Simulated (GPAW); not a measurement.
# GaGe3 (Pm-3m) in GPAW: further runs

One crystal, GaGe3, is run at these levels: LDA; tasks: band structure, equation of state.

Everything below comes from runs of GPAW 26.7.0. Logs are shortened: lines on timing, memory, paths and dates and some standing lists are left out, and cuts for length are marked. The log counts tension as positive stress, the text compression.

**1. The crystal as given**

It takes space group Pm-3m (No. 221, cubic). Conventional cell: a = 4.278 Å, b = 4.278 Å, c = 4.278 Å, α = 90.00°, β = 90.00°, γ = 90.00°. Ge (site symmetry 4/mmm) has 8 Ge at 3.03 Å and 4 Ga at 3.03 Å as nearest neighbours. Around Ga (site symmetry m-3m) lie 12 Ge at 3.03 Å.

The cell comes from a database or a generator and needn't be the stable form of this composition.

**2. Band structure, LDA**

The input, run.py:

```python
from ase import Atoms
from ase.dft.bandgap import bandgap
from ase.io import write
from ase.units import GPa
from gpaw import GPAW, PW

atoms = Atoms(['Ge', 'Ge', 'Ge', 'Ga'],
              cell=[[4.278466, 0.0, 0.0],
                    [0.0, 4.278466, 0.0],
                    [0.0, 0.0, 4.278466]],
              scaled_positions=[[0.5, 0.5, 0.0],
                                [0.5, 0.0, 0.5],
                                [0.0, 0.5, 0.5],
                                [0.0, 0.0, 0.0]],
              pbc=True)

calc = GPAW(mode=PW(600),
            xc='LDA',
            kpts={'size': (6, 6, 6), 'gamma': True},
            occupations={'name': 'fermi-dirac', 'width': 0.05},
            nbands=18,
            convergence={'density': 1e-05, 'energy': 1e-05},
            maxiter=150,
            txt='gpaw.txt')
atoms.calc = calc
energy = atoms.get_potential_energy()
forces = atoms.get_forces()
stress = atoms.get_stress()
calc.write('gs.gpw')
write('result.traj', atoms)
print(f'Energy: {energy:.6f} eV')
print('Forces (eV/A):')
print(forces.round(4))
print('Stress (GPa):', (stress / GPa).round(3))
print('Fermi level:', round(calc.get_fermi_level(), 4), 'eV')
print(f'Gap: {bandgap(calc)[0]:.4f} eV, direct: {bandgap(calc, direct=True)[0]:.4f} eV')

path = atoms.cell.bandpath('GXMGRX,MR', npoints=60, eps=1e-4)
bs_calc = calc.fixed_density(kpts=path, symmetry='off', nbands=32,
                             convergence={'bands': 'CBM+6.0', 'eigenstates': 1e-6}, txt='bands.txt')
bs = bs_calc.band_structure()
bs.write('bs.json')
print(f'Gap on the path: {bandgap(bs_calc)[0]:.4f} eV')
```

Potentials or basis: the program's PAW data sets (release 1.2.1) made for this functional, pw.

The run is started by

```console
OMP_NUM_THREADS=1 python run.py
```

gpaw.txt:

```text
__  _  _
 | _ |_)|_||  |
 |__||  | ||/\| - 26.7.0

Input parameters:
  mode=PW(ecut=600.0),
  convergence={'density': 1e-05, 'energy': 1e-05},
  kpts=MonkhorstPack(size=(6, 6, 6), gamma=True),
  maxiter=150,
  nbands=18,
  occupations=Occupations(name='fermi-dirac', width=0.05),
  xc=XC(name='LDA')

Diagonalizing LCAO Hamiltonian
Converting LCAO to pw mode
    .----------.
   /|          |
  / |          |
 *  |          |
 | Ge          |
 |  .----------.
 | /   Gee    /
 |/          /
 Ga---------*

Atoms  # Å, Bohr magnetons
|   | symbol |        x |        y |        z |    initial magnetic moments |
|---|--------|----------|----------|----------|-----------------------------|
| 0 |     Ge | 2.139233 | 2.139233 | 0.000000 | ( 0.0000,  0.0000,  0.0000) |
| 1 |     Ge | 2.139233 | 0.000000 | 2.139233 | ( 0.0000,  0.0000,  0.0000) |
| 2 |     Ge | 0.000000 | 2.139233 | 2.139233 | ( 0.0000,  0.0000,  0.0000) |
| 3 |     Ga | 0.000000 | 0.000000 | 0.000000 | ( 0.0000,  0.0000,  0.0000) |

Unit cell  # Å
| periodic |        x |        y |        z |  lengths |    angles |
|----------|----------|----------|----------|----------|-----------|
|      yes | 4.278466 | 0.000000 | 0.000000 | 4.278466 | 90.000000 |
|      yes | 0.000000 | 4.278466 | 0.000000 | 4.278466 | 90.000000 |
|      yes | 0.000000 | 0.000000 | 4.278466 | 4.278466 | 90.000000 |

Number of symmetries: 48
Symmetry operations  # r_c * U_cc + t_c -> r_c
|    | kind |            matrix            |
|----|------|------------------------------|
|  0 |  E   |  1, 0, 0,  0, 1, 0,  0, 0, 1 |
|  1 |  σ   |  1, 0, 0,  0, 1, 0,  0, 0,-1 |
|  2 |  σ   |  1, 0, 0,  0, 0, 1,  0, 1, 0 |
|  3 |  C4  |  1, 0, 0,  0, 0, 1,  0,-1, 0 |
|  4 |  C4  |  1, 0, 0,  0, 0,-1,  0, 1, 0 |
|  5 |  σ   |  1, 0, 0,  0, 0,-1,  0,-1, 0 |
|  6 |  σ   |  1, 0, 0,  0,-1, 0,  0, 0, 1 |
|  7 |  C2  |  1, 0, 0,  0,-1, 0,  0, 0,-1 |
|  8 |  σ   |  0, 1, 0,  1, 0, 0,  0, 0, 1 |
|  9 |  C2  |  0, 1, 0,  1, 0, 0,  0, 0,-1 |
| 10 |  C3  |  0, 1, 0,  0, 0, 1,  1, 0, 0 |
| 11 |  S6  |  0, 1, 0,  0, 0, 1, -1, 0, 0 |
| 12 |  S6  |  0, 1, 0,  0, 0,-1,  1, 0, 0 |
| 13 |  C3  |  0, 1, 0,  0, 0,-1, -1, 0, 0 |
| 14 |  C4  |  0, 1, 0, -1, 0, 0,  0, 0, 1 |
| 15 |  S4  |  0, 1, 0, -1, 0, 0,  0, 0,-1 |
| 16 |  C3  |  0, 0, 1,  1, 0, 0,  0, 1, 0 |
| 17 |  S6  |  0, 0, 1,  1, 0, 0,  0,-1, 0 |
| 18 |  σ   |  0, 0, 1,  0, 1, 0,  1, 0, 0 |
| 19 |  C4  |  0, 0, 1,  0, 1, 0, -1, 0, 0 |
| 20 |  C2  |  0, 0, 1,  0,-1, 0,  1, 0, 0 |
| 21 |  S4  |  0, 0, 1,  0,-1, 0, -1, 0, 0 |
| 22 |  S6  |  0, 0, 1, -1, 0, 0,  0, 1, 0 |
| 23 |  C3  |  0, 0, 1, -1, 0, 0,  0,-1, 0 |
| 24 |  S6  |  0, 0,-1,  1, 0, 0,  0, 1, 0 |
| 25 |  C3  |  0, 0,-1,  1, 0, 0,  0,-1, 0 |
| 26 |  C4  |  0, 0,-1,  0, 1, 0,  1, 0, 0 |
| 27 |  σ   |  0, 0,-1,  0, 1, 0, -1, 0, 0 |
| 28 |  S4  |  0, 0,-1,  0,-1, 0,  1, 0, 0 |
| 29 |  C2  |  0, 0,-1,  0,-1, 0, -1, 0, 0 |
| 30 |  C3  |  0, 0,-1, -1, 0, 0,  0, 1, 0 |
| 31 |  S6  |  0, 0,-1, -1, 0, 0,  0,-1, 0 |
| 32 |  C4  |  0,-1, 0,  1, 0, 0,  0, 0, 1 |
| 33 |  S4  |  0,-1, 0,  1, 0, 0,  0, 0,-1 |
| 34 |  S6  |  0,-1, 0,  0, 0, 1,  1, 0, 0 |
| 35 |  C3  |  0,-1, 0,  0, 0, 1, -1, 0, 0 |
| 36 |  C3  |  0,-1, 0,  0, 0,-1,  1, 0, 0 |
| 37 |  S6  |  0,-1, 0,  0, 0,-1, -1, 0, 0 |
| 38 |  σ   |  0,-1, 0, -1, 0, 0,  0, 0, 1 |
| 39 |  C2  |  0,-1, 0, -1, 0, 0,  0, 0,-1 |
| 40 |  σ   | -1, 0, 0,  0, 1, 0,  0, 0, 1 |
| 41 |  C2  | -1, 0, 0,  0, 1, 0,  0, 0,-1 |
| 42 |  C2  | -1, 0, 0,  0, 0, 1,  0, 1, 0 |
| 43 |  S4  | -1, 0, 0,  0, 0, 1,  0,-1, 0 |
| 44 |  S4  | -1, 0, 0,  0, 0,-1,  0, 1, 0 |
| 45 |  C2  | -1, 0, 0,  0, 0,-1,  0,-1, 0 |
| 46 |  C2  | -1, 0, 0,  0,-1, 0,  0, 0, 1 |
| 47 |  i   | -1, 0, 0,  0,-1, 0,  0, 0,-1 |

BZ-sampling:
  Number of BZ points: 216
  Number of IBZ points: 20

  Monkhorst-Pack size: [6, 6, 6]
  Monkhorst-Pack shift: [0.08333333333333333, 0.08333333333333333, 0.08333333333333333]

K-points  # in reciprocal-cell coordinates
|     |                                coordinates |     weight |
|-----|--------------------------------------------|------------|
|   0 | (  0.00000000,   0.00000000,   0.00000000) | 0.00462963 |
|   1 | (  0.16666667,   0.00000000,   0.00000000) | 0.02777778 |
|   2 | (  0.16666667,   0.16666667,   0.00000000) | 0.05555556 |
|   3 | (  0.16666667,   0.16666667,   0.16666667) | 0.03703704 |
|   4 | (  0.33333333,   0.00000000,   0.00000000) | 0.02777778 |
|   5 | (  0.33333333,   0.16666667,   0.00000000) | 0.11111111 |
|   6 | (  0.33333333,   0.16666667,   0.16666667) | 0.11111111 |
|   7 | (  0.33333333,   0.33333333,   0.00000000) | 0.05555556 |
|   8 | (  0.33333333,   0.33333333,   0.16666667) | 0.11111111 |
|   9 | (  0.33333333,   0.33333333,   0.33333333) | 0.03703704 |
| ... |                                            |            |
|  19 | (  0.50000000,   0.50000000,   0.50000000) | 0.00462963 |

Plane wave coefficients: 2632
Cutoff: 600.0 eV

Spin-components: 1 (collinear spins)
Bands:           18
Projectors:      20
Spin-degeneracy: 2
Datatype:        complex128

Parallelization:
  kpt:    1
  domain: 1
  band:   1

Density:
  Valence electrons: 15.0
  Components: 1
  Grid points: [25 25 25]
  Charge: 0.0  # |e|

Potential:
  Grid points: [25 25 25]

species:
  Ge:
    name:    Germanium
    Z:       32.0
    valence: 4
    core:    28
    charge:  0.0  # [|e|]
    compensation charges:
      type: gauss
      rc: 0.32  # [Å]
      lmax: 2
    cutoffs:
      filter: 1.77  # [Å]
      core: 3.42  # [Å]
    projectors
    | kind |    occ | energy [eV] | rcut [Å] |
    |------|--------|-------------|----------|
    |   4s |  2.000 |     -11.940 |    1.005 |
    |   4p |  2.000 |      -4.047 |    1.005 |
    |    s |        |      15.272 |    1.005 |
    |    p |        |      23.164 |    1.005 |
    |    d |        |       0.000 |    1.005 |

    Using partial waves for Ge as LCAO basis

  Ga:
    name:    Gallium
    Z:       31.0
    valence: 3
    core:    28
    charge:  0.0  # [|e|]
    compensation charges:
      type: gauss
      rc: 0.37  # [Å]
      lmax: 2
    cutoffs:
      filter: 2.06  # [Å]
      core: 4.17  # [Å]
    projectors
    | kind |    occ | energy [eV] | rcut [Å] |
    |------|--------|-------------|----------|
    |   4s |  2.000 |      -9.167 |    1.164 |
    |   4p |  1.000 |      -2.734 |    1.164 |
    |    s |        |      18.045 |    1.164 |
    |    p |        |      24.478 |    1.164 |
    |    d |        |       0.000 |    1.164 |

    Using partial waves for Ga as LCAO basis

Reference energy: -223861.509246  # eV

eigensolver:
  PPCG
  Converge bands: occupied
  niter=2

density mixing:
  MSR1-Mixer
  Pratt-step length: 0.05
  Maximum mixing coefficient: 0.75
  Old densities: 10
  SVD Regularization: 0.005
  Good broyden scale: 1.0
  Trust region scale: 1.0
  Backstep threshold: 4.0
  History deletion threshold: 6.0
  Fourier metric: weight=20.0, sigma=0.015

occupation numbers:
  Fermi-Dirac:
    width: 0.0500  # eV

poisson solver:
  ecut: 4800.0  # eV

xc functional:
  name: None

convergence criteria:
- Maximum integral of absolute [dens]ity change: 1e-05 electrons / valence electron
- Maximum [total energy] change in last 3 cyles: 1e-05 eV / valence electron
- Maximum integral of absolute [eigenst]ate change: 4e-08 eV^2 / valence electron
maximum number of iterations: 150

SCF iterations
|iter     | |      energy | eigst |  dens |
|---------|-|-------------|-------|-------|
|iter:   1| |  -18.151745 | -0.69 |       |
|iter:   2| |  -18.146648 | -2.96 | -1.27 |
|iter:   3| |  -18.097800 | -3.42 | -1.29 |
|iter:   4| |  -18.094671 | -4.33 | -1.91 |
|iter:   5| |  -18.094599 | -5.53 | -2.99 |
|iter:   6| |  -18.094601c| -6.48 | -3.32 |
|iter:   7| |  -18.094600c| -8.29c| -4.26 |
|iter:   8| |  -18.094600c| -8.89c| -4.76 |
|iter:   9| |  -18.094600c| -9.49c| -5.38c|

Converged in 9 steps
Energy contributions relative to reference atoms: (reference = -223861.509246)

Energy contributions:
  Kinetic:          25.471853
  Coulomb:         -23.319801
  Zero:             -0.011354
  External:          0.000000
  Xc:              -20.224158
  Entropy:          -0.022280
  Spinorbit:         0.000000
  ----------------------------
  Free energy:     -18.105740
  Extrapolated:    -18.094600

dipole moment: (-25.212754, -25.212754, -25.212754)  # |e|*Ang

Fermi level: 6.811
Eigenvalues  # (at kpt = [0.000, 0.000, 0.000])
| band index |      eig [eV] | occ [0-2] |
|------------|---------------|-----------|
|          0 |        -5.678 |     2.000 |
|          1 |         1.129 |     2.000 |
|          2 |         1.129 |     2.000 |
|          3 |         3.072 |     2.000 |
|          4 |         3.072 |     2.000 |
|          5 |         3.072 |     2.000 |
|          6 |         3.406 |     2.000 |
|          7 |         9.400 |     0.000 |
|          8 |         9.400 |     0.000 |
|          9 |         9.400 |     0.000 |
|         10 |        10.328 |     0.000 |
|         11 |        10.328 |     0.000 |
|         12 |        10.328 |     0.000 |
|         13 |        13.514 |     0.000 |
|         14 |        13.514 |     0.000 |
|        ... |               |           |
|         17 |        13.915 |     0.000 |

No gap
No difference between direct/indirect transitions

Forces  # eV/Ang
|        x |        y |        z |
|----------|----------|----------|
|  0.00000 |  0.00000 | -0.00000 |  # Ge   0
| -0.00000 | -0.00000 |  0.00000 |  # Ge   1
| -0.00000 | -0.00000 |  0.00000 |  # Ge   2
|  0.00000 |  0.00000 |  0.00000 |  # Ga   3

Stress tensor  # eV/Ang^3
|        x |        y |        z |
|----------|----------|----------|
| 0.031810 | 0.000000 | 0.000000 |
| 0.000000 | 0.031810 | 0.000000 |
| 0.000000 | 0.000000 | 0.031810 |

# Writing to gs.gpw (mode='')
```

Run time: 43 s. Hardware: 1 thread of Arm Neoverse V1, shared host; peak memory 0.31 GiB.

What came out:

| Item | Value |
| --- | --- |
| Free energy | -18.1057 eV |
| Pressure | -5.1 GPa |
| Band gap along the path | none (metal or under the smearing width) |

Levels at the corners of the path, in eV from the Fermi level:
| point | band 5 | band 6 | band 7 | band 8 | band 9 | band 10 | band 11 | band 12 |
| --- | --- | --- | --- | --- | --- | --- | --- | --- |
| Γ | -3.74 | -3.74 | -3.40 | 2.59 | 2.59 | 2.59 | 3.52 | 3.52 |
| X | -1.91 | -1.91 | -1.30 | -1.30 | -0.01 | 0.25 | 4.29 | 4.47 |
| M | -0.77 | -0.20 | -0.20 | 0.07 | 0.25 | 0.25 | 0.62 | 1.62 |
| Γ | -3.74 | -3.74 | -3.40 | 2.59 | 2.59 | 2.59 | 3.52 | 3.52 |
| R | -5.27 | -4.84 | -4.84 | -4.84 | 6.53 | 6.53 | 6.59 | 6.59 |
| X | -1.91 | -1.91 | -1.30 | -1.30 | -0.01 | 0.25 | 4.29 | 4.47 |
| M | -0.77 | -0.20 | -0.20 | 0.07 | 0.25 | 0.25 | 0.62 | 1.62 |
| R | -5.27 | -4.84 | -4.84 | -4.84 | 6.53 | 6.53 | 6.59 | 6.59 |

**3. Equation of state, LDA**

The input, run.py:

```python
from ase import Atoms
from ase.eos import EquationOfState
from ase.io import Trajectory
from ase.units import GPa
from gpaw import GPAW, PW

atoms = Atoms(['Ge', 'Ge', 'Ge', 'Ga'],
              cell=[[4.278466, 0.0, 0.0],
                    [0.0, 4.278466, 0.0],
                    [0.0, 0.0, 4.278466]],
              scaled_positions=[[0.5, 0.5, 0.0],
                                [0.5, 0.0, 0.5],
                                [0.0, 0.5, 0.5],
                                [0.0, 0.0, 0.0]],
              pbc=True)

traj = Trajectory('eos.traj', 'w')
volumes, energies = [], []
for x in [0.94, 0.96, 0.98, 1.0, 1.02, 1.04, 1.06]:
    a = atoms.copy()
    a.set_cell(atoms.cell * x**(1 / 3), scale_atoms=True)
    calc = GPAW(mode=PW(600),
                xc='LDA',
                kpts={'size': (6, 6, 6), 'gamma': True},
                occupations={'name': 'fermi-dirac', 'width': 0.05},
                nbands=18,
                convergence={'density': 1e-05, 'energy': 1e-05},
                maxiter=150,
                txt=f'eos-{x:.2f}.txt')
    a.calc = calc
    energies.append(a.get_potential_energy(force_consistent=True))
    volumes.append(a.get_volume())
    p = -a.get_stress()[:3].mean() / GPa
    calc.write(f'eos-{x:.2f}.gpw')
    traj.write(a)
    print(f'{x:.2f} {volumes[-1]:10.4f} A^3 {energies[-1]:14.6f} eV {p:9.3f} GPa', flush=True)

v0, e0, B = EquationOfState(volumes, energies, eos='birchmurnaghan').fit()
print(f'V0 = {v0:.4f} A^3, E0 = {e0:.6f} eV, B0 = {B / GPa:.2f} GPa')
```

Potentials or basis: the program's PAW data sets (release 1.2.1) made for this functional, pw.

The run is started by

```console
OMP_NUM_THREADS=1 python run.py
```

Wall time 93 s (1 thread of Arm Neoverse V1, shared host); peak memory 0.24 GiB.

Results (log left out):

```yaml
Equilibrium_volume: "17.98 Å³/atom (rough: see the caveat)"
Bulk_modulus: 73 GPa (rough)
```

Energy against volume, from the lowest point:
```tsv
volume (Å³/atom)	energy (meV/atom)
18.405	0.00
18.796	5.55
19.188	14.09
19.580	25.26
19.971	38.77
20.363	54.33
20.754	71.68
```

Caveat: the minimum lies near or beyond the end of the volumes run.

**4. For comparison**

An earlier run on the cell as given: functional PBEsol; potentials or basis PAW data sets generated in the run's folder for this functional; cutoff 600 eV; basis pw; k mesh 6 × 6 × 6; occupations fermi-dirac, width 0.05 eV; no spin polarisation.

* Pressure: -3.7 GPa
* Band gap on the k mesh: none (metal or under the smearing width)

**5. Overview**

| task | level | potentials or basis | band path | band points | pressure (GPa) |
| --- | --- | --- | --- | --- | --- |
| band structure | LDA | the program's PAW data sets (release 1.2.1) made for this functional, pw | GXMGRX,MR | 60 | -5.1 |
| equation of state | LDA | the program's PAW data sets (release 1.2.1) made for this functional, pw | - | - | - |
| single point | PBEsol | PAW data sets generated in the run's folder for this functional, pw | - | - | -3.7 |

Alike in all rows: no spin polarisation; cell as given; k mesh 6 × 6 × 6; cutoff (eV) 600; smearing fermi-dirac 0.05 eV.

Caveats: the minimum lies near or beyond the end of the volumes run (some runs).

Absolute energies hang on the potentials; compare differences alone.
